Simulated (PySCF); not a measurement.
# RaSi⁺ (quartet): changing the method, part 3 of 4

PySCF 2.14.0; each run moves one setting of the base script, with the edits that it forces.

### 5 Olyp (UKS)

Variant 3 changes functional: none (Hartree–Fock) → olyp; SCF type: UHF → UKS; step after the SCF: mp2 → analyze.

Contents of input.py:

```python
from pyscf import gto, dft

mol = gto.M(
    atom='Ra 0 0 0; Si 0 0 2.776',
    basis='jorge-dzp-dkh',
    charge=1,
    spin=3,
    verbose=4,
)
mf = dft.UKS(mol, xc='olyp')
mf = mf.sfx2c1e()
mf.kernel()
mf.analyze()
print('orbital energies (hartree):', [e[max(0, n-3):n+3].round(4) for e, n in zip(mf.mo_energy, mol.nelec)])
```

Command:

```bash
> OMP_NUM_THREADS=1 python input.py
```

The log of the run:

```text
PySCF version 2.14.0

[INPUT] verbose = 4
[INPUT] num. atoms = 2
[INPUT] num. electrons = 101
[INPUT] charge = 1
[INPUT] spin (= nelec alpha-beta = 2S) = 3
[INPUT] symmetry False subgroup None
[INPUT] Mole.unit = angstrom
[INPUT] Symbol           X                Y                Z      unit          X                Y                Z       unit  Magmom
[INPUT]  1 Ra     0.000000000000   0.000000000000   0.000000000000 AA    0.000000000000   0.000000000000   0.000000000000 Bohr   0.0
[INPUT]  2 Si     0.000000000000   0.000000000000   2.776000000000 AA    0.000000000000   0.000000000000   5.245879721793 Bohr   0.0

nuclear repulsion = 234.850981215216
number of shells = 32
number of NR pGTOs = 187
number of NR cGTOs = 78
basis = jorge-dzp-dkh
ecp = {}

******** <class 'pyscf.x2c.sfx2c1e.sfX2C1eUKS'> ********
method = sfX2C1eUKS
initial guess = minao
damping factor = 0
level_shift factor = 0
DIIS = <class 'pyscf.scf.diis.CDIIS'>
diis_start_cycle = 1
diis_space = 8
diis_damp = 0
SCF conv_tol = 1e-09
SCF conv_tol_grad = None
SCF max_cycles = 50
direct_scf = True
direct_scf_tol = 1e-13
number electrons alpha = 52  beta = 49
XC library pyscf.dft.libxc version 7.0.0
    S. Lehtola, C. Steigemann, M. J.T. Oliveira, and M. A.L. Marques.,  SoftwareX 7, 1–5 (2018)
XC functionals = olyp
    N. C. Handy and A. J. Cohen.,  Mol. Phys. 99, 403 (2001)
    C. Lee, W. Yang, and R. G. Parr.,  Phys. Rev. B 37, 785 (1988)
    B. Miehlich, A. Savin, H. Stoll, and H. Preuss.,  Chem. Phys. Lett. 157, 200 (1989)
radial grids:
    Treutler-Ahlrichs [JCP 102, 346 (1995); DOI:10.1063/1.469408] (M4) radial grids

becke partition: Becke, JCP 88, 2547 (1988); DOI:10.1063/1.454033
pruning grids: <function nwchem_prune>
grids dens level: 3
symmetrized grids: False
atomic radii adjust function: <function treutler_atomic_radii_adjust>
small_rho_cutoff = 0

******** <class 'pyscf.x2c.sfx2c1e.SpinFreeX2CHelper'> ********
approx = 1e
xuncontract = 1
Set gradient conv threshold to 3.16228e-05
tot grids = 44160
init E= -25260.6357188823
[... the frontier-level lines of each cycle are left out ...]

cycle= 1 E= -25266.121061926  delta_E= -5.49  |g|= 0.446  |ddm|= 3.31
cycle= 2 E= -25266.1237723777  delta_E= -0.00271  |g|= 0.143  |ddm|= 1.33
cycle= 3 E= -25266.1342364761  delta_E= -0.0105  |g|= 0.103  |ddm|= 1.06
cycle= 4 E= -25266.1440541679  delta_E= -0.00982  |g|= 0.0178  |ddm|= 0.426
cycle= 5 E= -25266.1442084668  delta_E= -0.000154  |g|= 0.00705  |ddm|= 0.102
cycle= 6 E= -25266.1442782169  delta_E= -6.98e-05  |g|= 0.00156  |ddm|= 0.0457
cycle= 7 E= -25266.1442816316  delta_E= -3.41e-06  |g|= 0.000125  |ddm|= 0.00576
cycle= 8 E= -25266.1442816572  delta_E= -2.56e-08  |g|= 3.05e-05  |ddm|= 0.0014
cycle= 9 E= -25266.1442816586  delta_E= -1.43e-09  |g|= 2.97e-06  |ddm|= 0.000214
cycle= 10 E= -25266.1442816587  delta_E= -2.55e-11  |g|= 6.2e-07  |ddm|= 1.13e-05
Extra cycle  E= -25266.1442816587  delta_E= 7.28e-12  |g|= 5.32e-07  |ddm|= 6.96e-06
converged SCF energy = -25266.1442816587  <S^2> = 3.7510702  2S+1 = 4.000535
**** SCF Summaries ****
Total Energy =                      -25266.144281658660475
Nuclear Repulsion Energy =             234.850981215216223
One-electron Energy =               -34792.819558938062983
Two-electron Energy =                 9291.824296064189184
Two-electron Coulomb Energy =         9767.591186987814581
DFT Exchange-Correlation Energy =     -475.766890923624885
**** MO energy ****
                             alpha | beta                alpha | beta
MO #1   energy= -3814.71016482199  | -3814.71011596535  occ= 1 | 1
MO #2   energy= -701.465113545359  | -701.465036855487  occ= 1 | 1
MO #3   energy= -596.204907753461  | -596.204833962505  occ= 1 | 1
MO #4   energy= -596.20461319473   | -596.204560420965  occ= 1 | 1
MO #5   energy= -596.204613194709  | -596.204560420943  occ= 1 | 1
MO #6   energy= -174.689817007181  | -174.689765485766  occ= 1 | 1
MO #7   energy= -144.46864835699   | -144.468624820736  occ= 1 | 1
MO #8   energy= -144.467598193288  | -144.467536342353  occ= 1 | 1
MO #9   energy= -144.467598193266  | -144.467536342331  occ= 1 | 1
MO #10  energy= -115.403974693037  | -115.403932551487  occ= 1 | 1
MO #11  energy= -115.40381014809   | -115.403750227259  occ= 1 | 1
MO #12  energy= -115.403810148077  | -115.403750227245  occ= 1 | 1
MO #13  energy= -115.403479078629  | -115.40339500842   occ= 1 | 1
MO #14  energy= -115.403479078508  | -115.40339500834   occ= 1 | 1
MO #15  energy= -65.6893734212626  | -65.6825393904105  occ= 1 | 1
MO #16  energy= -43.077893909428   | -43.0777912674948  occ= 1 | 1
MO #17  energy= -33.0664457876893  | -33.0663764982606  occ= 1 | 1
MO #18  energy= -33.0656919066659  | -33.0655686029262  occ= 1 | 1
MO #19  energy= -33.0656919066592  | -33.0655686029191  occ= 1 | 1
MO #20  energy= -21.8078010609984  | -21.8077198157876  occ= 1 | 1
MO #21  energy= -21.8073542292675  | -21.8072448004203  occ= 1 | 1
MO #22  energy= -21.8073542292639  | -21.807244800417   occ= 1 | 1
MO #23  energy= -21.8069291180563  | -21.8067858624991  occ= 1 | 1
MO #24  energy= -21.806929010119   | -21.8067857544453  occ= 1 | 1
MO #25  energy= -10.4622970762941  | -10.4622043325552  occ= 1 | 1
MO #26  energy= -10.4622538067257  | -10.4621468652511  occ= 1 | 1
MO #27  energy= -10.4622538067118  | -10.4621468652371  occ= 1 | 1
MO #28  energy= -10.4621363876592  | -10.4619941715321  occ= 1 | 1
MO #29  energy= -10.4621357713603  | -10.4619935547058  occ= 1 | 1
MO #30  energy= -10.4619643217387  | -10.4617878717496  occ= 1 | 1
MO #31  energy= -10.4619643217307  | -10.4617878717413  occ= 1 | 1
MO #32  energy= -8.93101533155692  | -8.9305603048176   occ= 1 | 1
MO #33  energy= -6.18210192482186  | -6.18169898658098  occ= 1 | 1
MO #34  energy= -6.18210192478374  | -6.18169898654277  occ= 1 | 1
MO #35  energy= -6.18052482531764  | -6.18010244163572  occ= 1 | 1
MO #36  energy= -5.22317865595154  | -5.21879484272835  occ= 1 | 1
MO #37  energy= -3.60386124493554  | -3.59557467262913  occ= 1 | 1
MO #38  energy= -3.60316897289194  | -3.59519859955845  occ= 1 | 1
MO #39  energy= -3.60316897288078  | -3.59519859954602  occ= 1 | 1
MO #40  energy= -2.71507574655573  | -2.71462561315555  occ= 1 | 1
MO #41  energy= -2.71507523127409  | -2.71462510718928  occ= 1 | 1
MO #42  energy= -2.71301424176683  | -2.7126005379578   occ= 1 | 1
MO #43  energy= -2.71301424176558  | -2.71260053795665  occ= 1 | 1
MO #44  energy= -2.71259504455248  | -2.71226339838576  occ= 1 | 1
MO #45  energy= -1.37626527994724  | -1.37457838395401  occ= 1 | 1
MO #46  energy= -0.824740238960923 | -0.815498761208983 occ= 1 | 1
MO #47  energy= -0.819280358817138 | -0.815498761191124 occ= 1 | 1
MO #48  energy= -0.819280358801107 | -0.812280117560068 occ= 1 | 1
MO #49  energy= -0.521535306089708 | -0.447463644487479 occ= 1 | 1
MO #50  energy= -0.29715178627016  | -0.250613446612343 occ= 1 | 0
MO #51  energy= -0.297151786229949 | -0.235374246301406 occ= 1 | 0
MO #52  energy= -0.29436879425956  | -0.235374246266623 occ= 1 | 0
MO #53  energy= -0.238796305664289 | -0.21820453676775  occ= 0 | 0
MO #54  energy= -0.159478634002581 | -0.158297318735903 occ= 0 | 0
MO #55  energy= -0.159478113697429 | -0.158296077606475 occ= 0 | 0
MO #56  energy= -0.143651831056236 | -0.11241945298479  occ= 0 | 0
MO #57  energy= -0.143651831046874 | -0.112419452966984 occ= 0 | 0
MO #58  energy= -0.118902381341863 | -0.100089362194716 occ= 0 | 0
MO #59  energy= 0.0893698977824897 | 0.124782580605824  occ= 0 | 0
MO #60  energy= 0.120761233951194  | 0.148718244468517  occ= 0 | 0
MO #61  energy= 0.137238843771359  | 0.165875593339409  occ= 0 | 0
MO #62  energy= 0.137238843783794  | 0.165875593370733  occ= 0 | 0
MO #63  energy= 0.156569078729125  | 0.191845618646891  occ= 0 | 0
MO #64  energy= 0.162316825000128  | 0.204150828031261  occ= 0 | 0
MO #65  energy= 0.162316825028499  | 0.204150828072299  occ= 0 | 0
MO #66  energy= 0.190777357681812  | 0.277222859007293  occ= 0 | 0
MO #67  energy= 0.190779261936993  | 0.277224383836528  occ= 0 | 0
MO #68  energy= 0.263060900316267  | 0.32039366053816   occ= 0 | 0
MO #69  energy= 0.313340918327358  | 0.358622991099522  occ= 0 | 0
MO #70  energy= 0.313340918375785  | 0.358622991141225  occ= 0 | 0
MO #71  energy= 0.629921367636731  | 0.668358961195604  occ= 0 | 0
MO #72  energy= 2.30679505611455   | 2.33135659743923   occ= 0 | 0
MO #73  energy= 2.30679505615351   | 2.33135659748064   occ= 0 | 0
MO #74  energy= 2.3672877880461    | 2.39335716287762   occ= 0 | 0
MO #75  energy= 12.6708732701163   | 12.683252205341    occ= 0 | 0
MO #76  energy= 88.4057817852736   | 88.4231723743601   occ= 0 | 0
MO #77  energy= 463.446311719745   | 463.451462799011   occ= 0 | 0
MO #78  energy= 3241.61089995115   | 3241.61098389314   occ= 0 | 0

To work with the spin densities directly, `use mulliken_meta_spin()` only printing them here.

 ** Mulliken spin pop alpha/beta on meta-lowdin orthogonal AOs **
 ** Mulliken Spin Density (per AO)  **
spin_pop of  0 Ra 1s        0.00000
spin_pop of  0 Ra 2s        0.00000
spin_pop of  0 Ra 3s        0.00000
spin_pop of  0 Ra 4s        0.00000
spin_pop of  0 Ra 5s        0.00007
spin_pop of  0 Ra 6s        0.00021
spin_pop of  0 Ra 7s        0.09372
spin_pop of  0 Ra 8s        0.00071
spin_pop of  0 Ra 9s        0.00047
spin_pop of  0 Ra 2px       0.00000
spin_pop of  0 Ra 2py       0.00000
spin_pop of  0 Ra 2pz       0.00000
spin_pop of  0 Ra 3px       0.00000
spin_pop of  0 Ra 3py       0.00000
spin_pop of  0 Ra 3pz       0.00000
spin_pop of  0 Ra 4px       0.00000
spin_pop of  0 Ra 4py       0.00000
spin_pop of  0 Ra 4pz      -0.00000
spin_pop of  0 Ra 5px       0.00000
spin_pop of  0 Ra 5py       0.00000
spin_pop of  0 Ra 5pz       0.00000
spin_pop of  0 Ra 6px       0.00012
spin_pop of  0 Ra 6py       0.00012
spin_pop of  0 Ra 6pz       0.00035
spin_pop of  0 Ra 7px       0.00037
spin_pop of  0 Ra 7py       0.00037
spin_pop of  0 Ra 7pz       0.00146
spin_pop of  0 Ra 3dxy     -0.00000
spin_pop of  0 Ra 3dyz      0.00000
spin_pop of  0 Ra 3dz^2     0.00000
spin_pop of  0 Ra 3dxz      0.00000
spin_pop of  0 Ra 3dx2-y2   -0.00000
spin_pop of  0 Ra 4dxy     -0.00000
spin_pop of  0 Ra 4dyz      0.00000
spin_pop of  0 Ra 4dz^2    -0.00000
spin_pop of  0 Ra 4dxz      0.00000
spin_pop of  0 Ra 4dx2-y2   -0.00000
spin_pop of  0 Ra 5dxy     -0.00000
spin_pop of  0 Ra 5dyz      0.00001
spin_pop of  0 Ra 5dz^2    -0.00000
spin_pop of  0 Ra 5dxz      0.00001
spin_pop of  0 Ra 5dx2-y2   -0.00000
spin_pop of  0 Ra 6dxy      0.00000
spin_pop of  0 Ra 6dyz      0.08994
spin_pop of  0 Ra 6dz^2     0.05677
spin_pop of  0 Ra 6dxz      0.08994
spin_pop of  0 Ra 6dx2-y2    0.00000
spin_pop of  0 Ra 4f-3      0.00000
spin_pop of  0 Ra 4f-2     -0.00000
spin_pop of  0 Ra 4f-1      0.00000
spin_pop of  0 Ra 4f+0      0.00000
spin_pop of  0 Ra 4f+1      0.00000
spin_pop of  0 Ra 4f+2     -0.00000
spin_pop of  0 Ra 4f+3      0.00000
spin_pop of  1 Si 1s       -0.00000
spin_pop of  1 Si 2s        0.00000
spin_pop of  1 Si 3s        0.04508
spin_pop of  1 Si 4s       -0.00002
spin_pop of  1 Si 5s       -0.00001
spin_pop of  1 Si 6s        0.00002
spin_pop of  1 Si 7s        0.00000
spin_pop of  1 Si 2px       0.00001
spin_pop of  1 Si 2py       0.00001
spin_pop of  1 Si 2pz       0.00001
spin_pop of  1 Si 3px       0.89480
spin_pop of  1 Si 3py       0.89480
spin_pop of  1 Si 3pz       0.79742
spin_pop of  1 Si 4px       0.00427
spin_pop of  1 Si 4py       0.00427
spin_pop of  1 Si 4pz       0.00002
spin_pop of  1 Si 5px       0.00001
spin_pop of  1 Si 5py       0.00001
spin_pop of  1 Si 5pz       0.00016
spin_pop of  1 Si 3dxy     -0.00000
spin_pop of  1 Si 3dyz      0.01046
spin_pop of  1 Si 3dz^2     0.00357
spin_pop of  1 Si 3dxz      0.01046
spin_pop of  1 Si 3dx2-y2   -0.00000
 ** Mulliken Spin Density (per atom)  **
spin density of  0 Ra =      0.33464
spin density of  1 Si =      2.66536
 ** Mulliken pop alpha/beta on meta-lowdin orthogonal AOs **
 ** Mulliken pop       alpha | beta **
pop of  0 Ra 1s        1.00000 | 1.00000
pop of  0 Ra 2s        0.99996 | 0.99996
pop of  0 Ra 3s        0.99998 | 0.99998
pop of  0 Ra 4s        0.99999 | 0.99999
pop of  0 Ra 5s        0.99953 | 0.99946
pop of  0 Ra 6s        0.99903 | 0.99882
pop of  0 Ra 7s        0.15474 | 0.06102
pop of  0 Ra 8s        0.00122 | 0.00050
pop of  0 Ra 9s        0.00061 | 0.00014
pop of  0 Ra 2px       1.00000 | 1.00000
pop of  0 Ra 2py       1.00000 | 1.00000
pop of  0 Ra 2pz       1.00000 | 1.00000
pop of  0 Ra 3px       1.00000 | 1.00000
pop of  0 Ra 3py       1.00000 | 1.00000
pop of  0 Ra 3pz       1.00000 | 1.00000
pop of  0 Ra 4px       1.00000 | 1.00000
pop of  0 Ra 4py       1.00000 | 1.00000
pop of  0 Ra 4pz       0.99999 | 0.99999
pop of  0 Ra 5px       1.00000 | 1.00000
pop of  0 Ra 5py       1.00000 | 1.00000
pop of  0 Ra 5pz       0.99999 | 0.99999
pop of  0 Ra 6px       0.99938 | 0.99926
pop of  0 Ra 6py       0.99938 | 0.99926
pop of  0 Ra 6pz       0.99867 | 0.99833
pop of  0 Ra 7px       0.00100 | 0.00063
pop of  0 Ra 7py       0.00100 | 0.00063
pop of  0 Ra 7pz       0.00229 | 0.00084
pop of  0 Ra 3dxy      1.00000 | 1.00000
pop of  0 Ra 3dyz      1.00000 | 1.00000
pop of  0 Ra 3dz^2     1.00000 | 1.00000
pop of  0 Ra 3dxz      1.00000 | 1.00000
pop of  0 Ra 3dx2-y2    1.00000 | 1.00000
pop of  0 Ra 4dxy      1.00000 | 1.00000
pop of  0 Ra 4dyz      0.99999 | 0.99999
pop of  0 Ra 4dz^2     0.99998 | 0.99998
pop of  0 Ra 4dxz      0.99999 | 0.99999
pop of  0 Ra 4dx2-y2    1.00000 | 1.00000
pop of  0 Ra 5dxy      0.99999 | 1.00000
pop of  0 Ra 5dyz      0.99996 | 0.99995
pop of  0 Ra 5dz^2     0.99993 | 0.99993
pop of  0 Ra 5dxz      0.99996 | 0.99995
pop of  0 Ra 5dx2-y2    0.99999 | 1.00000
pop of  0 Ra 6dxy      0.00001 | 0.00001
pop of  0 Ra 6dyz      0.09004 | 0.00010
pop of  0 Ra 6dz^2     0.06665 | 0.00989
pop of  0 Ra 6dxz      0.09004 | 0.00010
pop of  0 Ra 6dx2-y2    0.00001 | 0.00001
pop of  0 Ra 4f-3      1.00000 | 1.00000
pop of  0 Ra 4f-2      1.00000 | 1.00000
pop of  0 Ra 4f-1      1.00000 | 1.00000
pop of  0 Ra 4f+0      1.00000 | 1.00000
pop of  0 Ra 4f+1      1.00000 | 1.00000
pop of  0 Ra 4f+2      1.00000 | 1.00000
pop of  0 Ra 4f+3      1.00000 | 1.00000
pop of  1 Si 1s        0.99999 | 1.00000
pop of  1 Si 2s        0.99991 | 0.99991
pop of  1 Si 3s        0.96463 | 0.91955
pop of  1 Si 4s        0.00041 | 0.00044
pop of  1 Si 5s        0.00003 | 0.00004
pop of  1 Si 6s        0.00013 | 0.00011
pop of  1 Si 7s        0.00002 | 0.00002
pop of  1 Si 2px       0.99997 | 0.99996
pop of  1 Si 2py       0.99997 | 0.99996
pop of  1 Si 2pz       0.99996 | 0.99995
pop of  1 Si 3px       0.89487 | 0.00007
pop of  1 Si 3py       0.89487 | 0.00007
pop of  1 Si 3pz       0.80676 | 0.00935
pop of  1 Si 4px       0.00430 | 0.00003
pop of  1 Si 4py       0.00430 | 0.00003
pop of  1 Si 4pz       0.00038 | 0.00036
pop of  1 Si 5px       0.00001 | 0.00000
pop of  1 Si 5py       0.00001 | 0.00000
pop of  1 Si 5pz       0.00027 | 0.00011
pop of  1 Si 3dxy      0.00000 | 0.00000
pop of  1 Si 3dyz      0.01049 | 0.00003
pop of  1 Si 3dz^2     0.00494 | 0.00137
pop of  1 Si 3dxz      0.01049 | 0.00003
pop of  1 Si 3dx2-y2    0.00000 | 0.00000
In total            52.00000 | 49.00000
 ** Mulliken atomic charges   ( Nelec_alpha | Nelec_beta ) **
charge of  0Ra =      1.52808  (    43.40328     43.06864 )
charge of  1Si =     -0.52808  (     8.59672      5.93136 )
Dipole moment(X, Y, Z, Debye):  0.00000,  0.00000, -3.86131
orbital energies (hartree): [array([-0.2972, -0.2972, -0.2944, -0.2388, -0.1595, -0.1595]), array([-0.8155, -0.8123, -0.4475, -0.2506, -0.2354, -0.2354])]
```

It took 7 s on 1 thread of Intel Xeon Platinum 8488C, shared host.

Result: E(SCF) = -25266.144282 Eh, 10 cycles, ⟨S²⟩ = 3.751.

(Part 3 of 4 ends here.)
